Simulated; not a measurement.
# InPt (R-3m): further runs

One crystal, InPt, is run at these levels: r2SCAN; tasks: single point, equation of state.

All numbers are computed with an electronic-structure code; they aren't measurements. Logs are shortened: lines on timing, memory, paths and dates and some standing lists are left out, and cuts for length are marked.

## Step 1: Starting point

The structure is trigonal, space group R-3m (No. 166). The conventional cell has a = 3.165 Å, b = 3.165 Å, c = 12.986 Å, α = 90.00°, β = 90.00°, γ = 120.00°. Pt (site symmetry -3m) has 6 In at 2.83 Å and 6 Pt at 3.16 Å as nearest neighbours. Around In (site symmetry -3m) lie 6 Pt at 2.83 Å and 6 In at 3.16 Å.

The cell comes from a database or a generator and needn't be the stable form of this composition.

## Step 2: Single point, r2SCAN, 17.65 Å³/atom (volume scaled by 0.94)

input.yaml

```yaml
crystal:
  lattice:
    - [1.5501392409, 0.894973308, 4.2402701784]
    - [-1.5501392409, 0.894973308, 4.2402701784]
    - [0.0, -1.789946616, 4.2402701784]
  atoms:
    - { symbol: Pt, position: [0.0, 0.0, 0.0] }
    - { symbol: In, position: [0.5, 0.5, 0.5] }
hamiltonian:
  xc: r2scan
  pseudopotentials: { kind: paw }
kpoints:
  mp_grid: { grid: [10, 10, 10] }
scf:
  occupations: { method: fermi_dirac, width: 0.05 }
output:
  forces: true
  stress: true
  eigenvalues: true
```

Potentials or basis: built-in PAW.

The run is started by

```bash
$ dft run input.yaml --threads 2 --pin off --max-ram 5632MiB --backend cpu --events-out ev --progress --plain --runs-dir out
```

Log:

```text
Warning: RAYON_NUM_THREADS=2 ignored (pool sized by the plan → 2); use --threads N
basis.fft_grid_basis auto: the FFT boxes are laid along the combinations [[1, 0, -1], [0, 1, -1], [0, 0, 1]] of the cell's own vectors, 3.100, 3.100 and 4.603 Å long. The dense box has 24×24×36 points. Along the cell's own vectors, as sized, it would have 36×36×36, 2.25 times as many. Of the 12 symmetry operations that the crystal satisfies within crystal.symmetry.tolerance (time reversal apart; of a slab, those that keep its plane) the dense box along the cell's own vectors carries 12, and the one as laid loses 8 of those. basis.fft_grid_basis: typed keeps the cell's own vectors: state it where this run's energies or levels are differenced outside the engine with another run's, or held beside a run that keeps those vectors.
Engine: dft, aarch64-unknown-linux-gnu
Pseudopotentials: kind: paw
Pseudopotential: Pt, paw, valence charge 18, recommended cutoff 500 eV (meta_gga), Pt.paw
Pseudopotential: In, paw, valence charge 13, recommended cutoff 500 eV (meta_gga), In.paw
Functional definition: r2SCAN
  parameter k0 = 0.174
  parameter k1 = 0.065
  parameter a1 = 4.9479
  exchange = r2scan_x(k0 = k0, k1 = k1, a1 = a1)
  correlation = r2scan_c
Crystal: 2 atoms, lattice volume = 35.296 Å³
Basis set: ecut = 500 eV, 897 PW (Γ), FFT grids on a1−a3, a2−a3, a3, exchange–correlation on 96×96×144 points (64 copies of the dense FFT grid, shifted against one another)
Bands: 20, of which v1, the nominal top of the filled ones, is band 16 counted from 1 (15 counted from 0)
Symmetry: 12 space group operations
Space group: R-3m (ITA 166), of the structure as read, at distance tolerance 3.3e-5 Å
k-points: 116 of 1000
Non-local potential: Pt, projectors of the file, l = 0: 3, l = 1: 2, l = 2: 2, l = 3: 1
Non-local potential: In, projectors of the file, l = 0: 2, l = 1: 2, l = 2: 2, l = 3: 2
PAW form: soft (Blöchl's): semilocal exchange-correlation on the pseudo side does not see the compensation charge
PAW frozen core: Pt, regenerated for the run's functional (the file was generated under x = pbe(κ = 0.804, μ = 0.2195149727645171), c = pbe(β = 0.06672455060314922))
PAW frozen core: In, regenerated for the run's functional (the file was generated under x = pbe(κ = 0.804, μ = 0.2195149727645171), c = pbe(β = 0.06672455060314922))
PAW one-centre angular grid: Pt, 590 points (default); XC on 160 Gauss nodes
PAW one-centre angular grid: In, 590 points (default); XC on 289 of its mesh's 2783 points in the sphere
Initial density: superposition of atomic densities (neutral atoms: chi_scale 0, normalization atom), corrected by the library's trained network
Initial wavefunctions: pseudopotential atomic-orbital guess
Functional: x = r2scan, c = r2scan; τ floored in thin density (d = 2e-4 eV/Å³)
SCF iter   1: F=—  HF=-18149.265465 eV  |F-HF|=—  |Δ(HF+E_count)|=         —  Δρ=1.21e-2  dr2=4.42e-2  dr2_τ=1.42e-2  ethr=1.77e-3  ⟨swp⟩=5.7  Hψ=10270  notcnv=0
preconditioner: auto → Kerker (q_TF=auto, 2.670 Å⁻¹)  [metal: Δε(μ)=0.070 eV  Ē_g=15.320 eV  σ=0.050 eV  W_gap=0.33  n_scr=14 (ndim 8)  ℏωp=30.0 eV  f_vac=0.000  D(μ)=0.73/eV (n_scr^D=2)]
SCF iter   2: F=—  HF=-18149.268819 eV  |F-HF|=—  |Δ(HF+E_count)|=   3.35e-3  Δρ=5.13e-3  dr2=6.38e-3  dr2_τ=1.17e-3  ethr=1.43e-4  ⟨swp⟩=2.7  Hψ=4521  notcnv=0  defer=7
SCF iter   3: F=—  HF=-18149.268552 eV  |F-HF|=—  |Δ(HF+E_count)|=   2.67e-4  Δρ=1.50e-3  dr2=6.70e-4  dr2_τ=2.01e-5  ethr=2.06e-5  ⟨swp⟩=2.0  Hψ=4106  notcnv=0  defer=7
SCF iter   4: F=—  HF=-18149.268693 eV  |F-HF|=—  |Δ(HF+E_count)|=   1.41e-4  Δρ=4.03e-4  dr2=9.54e-5  dr2_τ=2.16e-6  ethr=2.16e-6  ⟨swp⟩=2.5  Hψ=3294  notcnv=0  defer=7
SCF iter   5: F=—  HF=-18149.268734 eV  |F-HF|=—  |Δ(HF+E_count)|=   4.07e-5  Δρ=1.72e-4  dr2=1.14e-5  dr2_τ=6.14e-7  ethr=3.08e-7  ⟨swp⟩=2.2  Hψ=3154  notcnv=0  defer=7
SCF iter   6: F=—  HF=-18149.268742 eV  |F-HF|=—  |Δ(HF+E_count)|=   8.26e-6  Δρ=3.40e-5  dr2=4.77e-7  dr2_τ=7.06e-8  ethr=3.68e-8  ⟨swp⟩=2.0  Hψ=3077  notcnv=0  defer=7
SCF iter   7: F=-18149.268743 eV  HF=-18149.268743 eV  |F-HF|=1.35e-8  |Δ(HF+E_count)|=   3.06e-7  Δρ=9.95e-6  dr2=3.73e-8  dr2_τ=2.50e-9  ethr=3.23e-10  ⟨swp⟩=6.2  Hψ=10273  notcnv=0
SCF 1 converged in 7 iterations: F = -18149.268743 eV  dr2 = 3.73e-8
SCF converged after 7 iterations
Free energy (F): -18149.268743 eV
Harris-Foulkes:  -18149.268743 eV  (|F-HF|=1.35e-8)
Internal energy: -18149.263027 eV  (E = F + TS)
E sigma→0 (E₀):  -18149.265885 eV
Entropy (-TS):   -0.005716 eV (-2.858 meV/atom)
Fermi energy:    17.954058 eV
--- Per-component energies (eV) ---
  E_band       = -174.169645
  E_kinetic    = 885.122018
  E_local      = -2627.248639  (includes V_loc(G=0)·N_el)
  E_nonlocal   = 570.698297
  E_hartree    = 1013.289217
  E_xc         = -452.328813
  E_vxc        = -446.398147  (∫ρ·V_xc dr)
  E_paw        = -13665.552747  (= ΣΔE_a)
  E_vpaw       = -612.202565  (= ΣTr[D̂ρ^β])
  E_aug_tail   = 0.000164  (compensation charges beyond the density's cutoff)
  E_vtau       = 29.276279  (kinetic-family band-sum trace: ∫τ·v_τ [+ j·A + Jᵃ·Aᵃ] dr)
  E_ewald      = -3873.976577
  E_core_change = 0.734051  (= ΣΔE_core)
  E_smearing   = -0.005716  (= −TS)
  E_closure    = 0.000000  (closes the sum)
  Σ components = -18149.268743   (vs F -18149.268743, Δ=0.00e0)
--- Forces (eV/Å), atoms counted from 1 ---
  atom   1  Pt     0.00000000    -0.00000000     0.00000000
  atom   2  In     0.00000000     0.00000000     0.00000000
  max |Σ_I F_I| component: 6.73e-29 eV/Å
--- Stress (GPa, compression-positive) ---
        4.163653       0.000000       0.000000
        0.000000       4.163653       0.000000
        0.000000       0.000000       6.077815
  P = ⅓ Tr σ = 4.8017 GPa (48.017 kbar)
--- Band table (eV; the first three rows and the last of 116) ---
  k-point 0: bands = ["-82.4350", "-36.2319", "-35.9833", "-35.9833", "2.3366", "2.4035", "2.4035", "2.7601", "2.7601", "6.5296", "12.7984", "14.7134", "14.7134", "15.6476", "15.6476", "16.4805", "21.5249", "29.4236", "29.4236", "29.8629"]
  k-point 1: bands = ["-82.4346", "-36.2308", "-35.9940", "-35.9860", "2.3594", "2.4068", "2.4538", "2.7292", "2.7570", "6.7903", "12.9508", "14.5364", "14.8806", "14.8942", "15.5543", "17.4338", "21.6410", "27.6839", "29.1072", "29.8012"]
  k-point 2: bands = ["-82.4334", "-36.2277", "-36.0220", "-35.9932", "2.3107", "2.5199", "2.5870", "2.6495", "2.7500", "7.5643", "13.2055", "14.0178", "14.3960", "15.3041", "15.3551", "18.5516", "22.2016", "24.6195", "28.4148", "29.5027"]
  k-point 115: bands = ["-82.4350", "-36.2339", "-35.9835", "-35.9835", "2.3859", "2.4267", "2.4267", "2.8055", "2.8055", "8.7624", "9.8473", "13.8499", "14.5187", "14.5187", "15.4305", "15.4305", "29.6088", "30.5529", "31.6010", "31.6187"]
```

Wall time 4.9 s (2 threads of Arm Neoverse V1, shared host); peak memory 0.43 GiB.

Results:

```yaml
Free_energy: -18149.2687 eV
Pressure: 4.8 GPa
Band_gap_on_the_k_mesh: none (metal or under the smearing width)
```

Caveat: the PAW data sets come from PBE, with cores solved anew for the run's functional, which leaves a small shift of forces and pressure.

## Step 3: Single point, r2SCAN, 18.02 Å³/atom (volume scaled by 0.96)

input.yaml, as its differences from that of step 2:

```diff
@@ -2,5 +2,5 @@
   lattice:
-    - [1.5501392409, 0.894973308, 4.2402701784]
-    - [-1.5501392409, 0.894973308, 4.2402701784]
-    - [0.0, -1.789946616, 4.2402701784]
+    - [1.5610560741, 0.9012761446, 4.2701322199]
+    - [-1.5610560741, 0.9012761446, 4.2701322199]
+    - [0.0, -1.8025522892, 4.2701322199]
   atoms:
```

Potentials or basis: built-in PAW.

The run is started by

```bash
$ dft run input.yaml --threads 2 --pin off --max-ram 5632MiB --backend cpu --events-out ev --progress --plain --runs-dir out
```

It took 5 s on 2 threads of Arm Neoverse V1, shared host; peak memory 0.45 GiB.

The run converged. Its results:

```
Free energy            : -18149.2829 eV
Pressure               : 1.3 GPa
Band gap on the k mesh : none (metal or under the smearing width)
```

Caveat: the PAW data sets come from PBE, with cores solved anew for the run's functional, which leaves a small shift of forces and pressure.

## Step 4: Single point, r2SCAN, 18.40 Å³/atom (volume scaled by 0.98)

input.yaml, as its differences from that of step 3:

```diff
@@ -2,5 +2,5 @@
   lattice:
-    - [1.5610560741, 0.9012761446, 4.2701322199]
-    - [-1.5610560741, 0.9012761446, 4.2701322199]
-    - [0.0, -1.8025522892, 4.2701322199]
+    - [1.5718223183, 0.9074920385, 4.2995823382]
+    - [-1.5718223183, 0.9074920385, 4.2995823382]
+    - [0.0, -1.8149840772, 4.2995823382]
   atoms:
```

The run is started by

```bash
$ dft run input.yaml --threads 2 --pin off --max-ram 5632MiB --backend cpu --events-out ev --progress --plain --runs-dir out
```

Run time: 5 s. Hardware: 2 threads of Arm Neoverse V1, shared host; peak memory 0.44 GiB.

It converged, with:

* Free energy: -18149.2819 eV
* Pressure: -1.7 GPa
* Band gap on the k mesh: none (metal or under the smearing width)

Caveat: the PAW data sets come from PBE, with cores solved anew for the run's functional, which leaves a small shift of forces and pressure.

## Step 5: Single point, r2SCAN, 18.77 Å³/atom

input.yaml, as its differences from that of step 4:

```diff
@@ -2,5 +2,5 @@
   lattice:
-    - [1.5718223183, 0.9074920385, 4.2995823382]
-    - [-1.5718223183, 0.9074920385, 4.2995823382]
-    - [0.0, -1.8149840772, 4.2995823382]
+    - [1.5824430615, 0.9136239275, 4.3286344515]
+    - [-1.5824430615, 0.9136239275, 4.3286344515]
+    - [0.0, -1.8272478551, 4.3286344515]
   atoms:
@@ -19 +19,5 @@
   eigenvalues: true
+  write_density: true
+  write_potential: true
+  elf: true
+  volumetric_format: npy
```

The run is started by

```bash
$ dft run input.yaml --threads 2 --pin off --max-ram 5632MiB --backend cpu --events-out ev --progress --plain --runs-dir out
```

It took 6.6 s on 2 threads of Arm Neoverse V1, shared host; peak memory 0.45 GiB.

It converged, with:

```yaml
Free_energy: -18149.2674 eV
Pressure: -4.4 GPa
Band_gap_on_the_k_mesh: none (metal or under the smearing width)
```

Caveat: the PAW data sets come from PBE, with cores solved anew for the run's functional, which leaves a small shift of forces and pressure.

## Step 6: Single point, r2SCAN, 19.15 Å³/atom (volume scaled by 1.02)

input.yaml

```yaml
crystal:
  lattice:
    - [1.5929231223, 0.9196745934, 4.3573017403]
    - [-1.5929231223, 0.9196745934, 4.3573017403]
    - [0.0, -1.8393491869, 4.3573017403]
  atoms:
    - { symbol: Pt, position: [0.0, 0.0, 0.0] }
    - { symbol: In, position: [0.5, 0.5, 0.5] }
hamiltonian:
  xc: r2scan
  pseudopotentials: { kind: paw }
kpoints:
  mp_grid: { grid: [10, 10, 10] }
scf:
  occupations: { method: fermi_dirac, width: 0.05 }
output:
  forces: true
  stress: true
  eigenvalues: true
```

Potentials or basis: built-in PAW.

The run is started by

```bash
$ dft run input.yaml --threads 2 --pin off --max-ram 5632MiB --backend cpu --events-out ev --progress --plain --runs-dir out
```

Run time: 5.1 s. Hardware: 2 threads of Arm Neoverse V1, shared host; peak memory 0.45 GiB.

Results (log left out):

```yaml
Free_energy: -18149.2412 eV
Pressure: -6.7 GPa
Band_gap_on_the_k_mesh: none (metal or under the smearing width)
```

Caveat: the PAW data sets come from PBE, with cores solved anew for the run's functional, which leaves a small shift of forces and pressure.

## Step 7: Single point, r2SCAN, 19.53 Å³/atom (volume scaled by 1.04)

input.yaml, as its differences from that of step 6:

```diff
@@ -2,5 +2,5 @@
   lattice:
-    - [1.5929231223, 0.9196745934, 4.3573017403]
-    - [-1.5929231223, 0.9196745934, 4.3573017403]
-    - [0.0, -1.8393491869, 4.3573017403]
+    - [1.6032670688, 0.9256466737, 4.3855967002]
+    - [-1.6032670688, 0.9256466737, 4.3855967002]
+    - [0.0, -1.8512933475, 4.3855967002]
   atoms:
@@ -19 +19,5 @@
   eigenvalues: true
+  write_density: true
+  write_potential: true
+  elf: true
+  volumetric_format: npy
```

The run is started by

```bash
$ dft run input.yaml --threads 2 --pin off --max-ram 5632MiB --backend cpu --events-out ev --progress --plain --runs-dir out
```

Wall time 6.9 s (2 threads of Arm Neoverse V1, shared host); peak memory 0.46 GiB.

It converged, with:

```
Free energy            : -18149.2048 eV
Pressure               : -8.8 GPa
Band gap on the k mesh : none (metal or under the smearing width)
```

Caveat: the PAW data sets come from PBE, with cores solved anew for the run's functional, which leaves a small shift of forces and pressure.

## Step 8: Single point, r2SCAN, 19.90 Å³/atom (volume scaled by 1.06)

input.yaml, as its differences from that of step 7:

```diff
@@ -2,5 +2,5 @@
   lattice:
-    - [1.6032670688, 0.9256466737, 4.3855967002]
-    - [-1.6032670688, 0.9256466737, 4.3855967002]
-    - [0.0, -1.8512933475, 4.3855967002]
+    - [1.6134792363, 0.9315426714, 4.4135311903]
+    - [-1.6134792363, 0.9315426714, 4.4135311903]
+    - [0.0, -1.8630853428, 4.4135311903]
   atoms:
```

The run is started by

```bash
$ dft run input.yaml --threads 2 --pin off --max-ram 5632MiB --backend cpu --events-out ev --progress --plain --runs-dir out
```

It took 9.2 s on 2 threads of Arm Neoverse V1, shared host; peak memory 0.45 GiB.

The run converged. Its results:

```yaml
Free_energy: -18149.1595 eV
Pressure: -10.5 GPa
Band_gap_on_the_k_mesh: none (metal or under the smearing width)
```

Caveat: the PAW data sets come from PBE, with cores solved anew for the run's functional, which leaves a small shift of forces and pressure.

## Step 9: Equation of state, r2SCAN

Potentials or basis: built-in PAW.

This step only gathers the single runs of the series.

Results:

- Equilibrium volume: 18.18 Å³/atom
- Bulk modulus at fixed shape and positions: 149 GPa
- Pressure derivative of the bulk modulus: 5.4

Energy against volume, from the lowest point:
| volume (Å³/atom) | energy (meV/atom) |
| --- | --- |
| 17.648 | 7.09 |
| 18.023 | 0.00 |
| 18.399 | 0.54 |
| 18.774 | 7.77 |
| 19.150 | 20.86 |
| 19.525 | 39.06 |
| 19.901 | 61.72 |

Caveat: the cell was scaled at fixed shape and fractional positions, which overstates the stiffness of a crystal with free parameters, most of all of layers and chains; the PAW data sets were made with another functional, which shifts forces and pressure a little.
